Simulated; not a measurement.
Debugging a small convex hull of the Pb-O system (Python API).

Script `hull.py`:
```python
from collections import Counter
import warnings

import dft as az
import numpy as np

PHASES = {
    "PbO P4/nmm": (
        [[3.99, 0.0, 0.0], [0.0, 3.99, 0.0], [0.0, 0.0, 5.01]],
        [
            ("Pb", [0.0, 0.5, 0.24]),
            ("Pb", [0.5, 0.0, 0.76]),
            ("O", [0.0, 0.0, 0.0]),
            ("O", [0.5, 0.5, 0.0]),
        ],
    ),
    "PbO2 Fm-3m": (
        [[0.0, 2.57, 2.57], [2.57, 0.0, 2.57], [2.57, 2.57, 0.0]],
        [
            ("Pb", [0.0, 0.0, 0.0]),
            ("O", [0.25, 0.25, 0.25]),
            ("O", [0.75, 0.75, 0.75]),
        ],
    ),
    "Pb": (
        [[0.0, 2.47502, 2.47502], [2.47502, 0.0, 2.47502], [2.47502, 2.47502, 0.0]],
        [
            ("Pb", [0.0, 0.0, 0.0]),
        ],
    ),
    "O2": (
        [[9.0, 0.0, 0.0], [0.0, 9.5, 0.0], [0.0, 0.0, 10.0]],
        [
            ("O", [0.5, 0.5, 0.4385]),
            ("O", [0.5, 0.5, 0.5615]),
        ],
    ),
}


def build(vectors, sites):
    crystal = az.Crystal(lattice=az.Lattice.of(vectors))
    for symbol, position in sites:
        crystal = crystal.atom(symbol, position)
    return crystal

POLARISED = {"O2"}

GASES = {"O2"}


def ground_state(name, crystal):
    calc = (
        crystal.calculation()
        .basis(-41 * az.Ry)
        .functional("r2SCAN")
        .kpoints(spacing=0.15)
        .occupations("fermi_dirac", width=0.05)
    )
    if name in POLARISED:
        calc = calc.spin("collinear")
    if name in GASES:
        return calc.kpoints(1, 1, 1).relax(force_tolerance=0.02, max_steps=30).run(threads=1)
    calc = calc.relax(force_tolerance=0.02, max_steps=30, fix_cell=["shape"])
    return calc.run(threads=1)


def counts(outcome):
    return Counter(site.symbol for site in outcome.lattice.sites)

def formation_energy(outcome, mu):
    n = counts(outcome)
    return (outcome.report["energy_sigma0_ev"] - sum(k * mu[element] for element, k in n.items())) / sum(n.values())

warnings.simplefilter("ignore", az.DeckWarning)

phases = {name: build(*cell) for name, cell in PHASES.items()}
phases["O2"] = phases["O2"].moments(O=1.0)

done = {}
for name, crystal in phases.items():
    done[name] = ground_state(name, crystal)
    print(f"{name}: {done[name].report['energy_sigma0_ev']:.4f} eV, {len(done[name].lattice.sites)} atoms")

references = {"Pb": "Pb", "O": "O2"}
mu = {element: done[name].report["energy_sigma0_ev"] / len(done[name].lattice.sites) for element, name in references.items()}
points = sorted((counts(o)["O"] / len(o.lattice.sites), formation_energy(o, mu), name) for name, o in done.items())

hull = []
for x, e, _ in points:
    while len(hull) > 1 and (hull[-1][0] - hull[-2][0]) * (e - hull[-2][1]) - (hull[-1][1] - hull[-2][1]) * (x - hull[-2][0]) <= 0:
        hull.pop()
    hull.append((x, e))
rows = [(name, x, e, e - np.interp(x, *zip(*hull))) for x, e, name in points]
print("     phase        x(O)  E_form (eV/atom)  above hull (eV/atom)")
for row in rows:
    print(f"{str(row[0]):>10}  {row[1]:10.3f}  {row[2]:16.4f}  {row[3]:20.4f}")
print("on the hull of these phases:", ", ".join(row[0] for row in rows if row[3] < 1e-6))
```

Output of `python hull.py`:
```text
Traceback (most recent call last):
  File "hull.py", line 82, in <module>
    done[name] = ground_state(name, crystal)
                 ~~~~~~~~~~~~^^^^^^^^^^^^^^^
  File "hull.py", line 65, in ground_state
    return calc.run(threads=1)
           ~~~~~~~~^^^^^^^^^^^
  ...
dft.RefusalError: invalid value for `basis.ecutwfc`: must be finite and > 0; got -557.833418042754 eV
```
(Library frames cut from the traceback.)

What is wrong, and how is it mended?

The fault: the cutoff is negative. Mended:

Script `hull.py`:
```python
from collections import Counter
import warnings

import dft as az
import numpy as np

PHASES = {
    "PbO P4/nmm": (
        [[3.99, 0.0, 0.0], [0.0, 3.99, 0.0], [0.0, 0.0, 5.01]],
        [
            ("Pb", [0.0, 0.5, 0.24]),
            ("Pb", [0.5, 0.0, 0.76]),
            ("O", [0.0, 0.0, 0.0]),
            ("O", [0.5, 0.5, 0.0]),
        ],
    ),
    "PbO2 Fm-3m": (
        [[0.0, 2.57, 2.57], [2.57, 0.0, 2.57], [2.57, 2.57, 0.0]],
        [
            ("Pb", [0.0, 0.0, 0.0]),
            ("O", [0.25, 0.25, 0.25]),
            ("O", [0.75, 0.75, 0.75]),
        ],
    ),
    "Pb": (
        [[0.0, 2.47502, 2.47502], [2.47502, 0.0, 2.47502], [2.47502, 2.47502, 0.0]],
        [
            ("Pb", [0.0, 0.0, 0.0]),
        ],
    ),
    "O2": (
        [[9.0, 0.0, 0.0], [0.0, 9.5, 0.0], [0.0, 0.0, 10.0]],
        [
            ("O", [0.5, 0.5, 0.4385]),
            ("O", [0.5, 0.5, 0.5615]),
        ],
    ),
}


def build(vectors, sites):
    crystal = az.Crystal(lattice=az.Lattice.of(vectors))
    for symbol, position in sites:
        crystal = crystal.atom(symbol, position)
    return crystal

POLARISED = {"O2"}

GASES = {"O2"}


def ground_state(name, crystal):
    calc = (
        crystal.calculation()
        .basis(41 * az.Ry)
        .functional("r2SCAN")
        .kpoints(spacing=0.15)
        .occupations("fermi_dirac", width=0.05)
    )
    if name in POLARISED:
        calc = calc.spin("collinear")
    if name in GASES:
        return calc.kpoints(1, 1, 1).relax(force_tolerance=0.02, max_steps=30).run(threads=1)
    calc = calc.relax(force_tolerance=0.02, max_steps=30, fix_cell=["shape"])
    return calc.run(threads=1)


def counts(outcome):
    return Counter(site.symbol for site in outcome.lattice.sites)

def formation_energy(outcome, mu):
    n = counts(outcome)
    return (outcome.report["energy_sigma0_ev"] - sum(k * mu[element] for element, k in n.items())) / sum(n.values())

warnings.simplefilter("ignore", az.DeckWarning)

phases = {name: build(*cell) for name, cell in PHASES.items()}
phases["O2"] = phases["O2"].moments(O=1.0)

done = {}
for name, crystal in phases.items():
    done[name] = ground_state(name, crystal)
    print(f"{name}: {done[name].report['energy_sigma0_ev']:.4f} eV, {len(done[name].lattice.sites)} atoms")

references = {"Pb": "Pb", "O": "O2"}
mu = {element: done[name].report["energy_sigma0_ev"] / len(done[name].lattice.sites) for element, name in references.items()}
points = sorted((counts(o)["O"] / len(o.lattice.sites), formation_energy(o, mu), name) for name, o in done.items())

hull = []
for x, e, _ in points:
    while len(hull) > 1 and (hull[-1][0] - hull[-2][0]) * (e - hull[-2][1]) - (hull[-1][1] - hull[-2][1]) * (x - hull[-2][0]) <= 0:
        hull.pop()
    hull.append((x, e))
rows = [(name, x, e, e - np.interp(x, *zip(*hull))) for x, e, name in points]
print("     phase        x(O)  E_form (eV/atom)  above hull (eV/atom)")
for row in rows:
    print(f"{str(row[0]):>10}  {row[1]:10.3f}  {row[2]:16.4f}  {row[3]:20.4f}")
print("on the hull of these phases:", ", ".join(row[0] for row in rows if row[3] < 1e-6))
```

The mended script runs so:

Running `python hull.py` prints:
```text
PbO P4/nmm: -24978.6603 eV, 4 atoms
PbO2 Fm-3m: -13055.3583 eV, 3 atoms
Pb: -11920.8576 eV, 1 atoms
O2: -1131.9697 eV, 2 atoms
     phase        x(O)  E_form (eV/atom)  above hull (eV/atom)
        Pb       0.000            0.0000                0.0000
PbO P4/nmm       0.500           -1.2438                0.0000
PbO2 Fm-3m       0.667           -0.8437                0.0000
        O2       1.000            0.0000                0.0000
on the hull of these phases: Pb, PbO P4/nmm, PbO2 Fm-3m, O2
```

Notes:
- Total energies depend on the potentials; only differences at equal settings carry meaning.
- Other magnetic orders than the one started from may lie lower.
- Atoms and volume are relaxed with the cell's shape held, which in cells of lower than cubic symmetry can hide stresses and shift volumes.
- Of the deposited cell: the entry's cell lengths or inner coordinates differ somewhat from later room-temperature determinations.
- Spin-orbit coupling, which matters for elements this heavy, is left out.
- r2SCAN tends to overestimate the moments of itinerant magnets.
- The cells come from databases of deposited and of computed structures, and not all need be stable phases.
- Differences under 10 to 15 meV an atom lie within the error of mesh and functional, so such verdicts may flip; only the cells listed enter the hull.
- The script silences the warnings on its input, which a real study should read.
- Finished in 16 min on 1 thread of Arm Neoverse V1, on a shared host, peak memory 2.7 GiB.
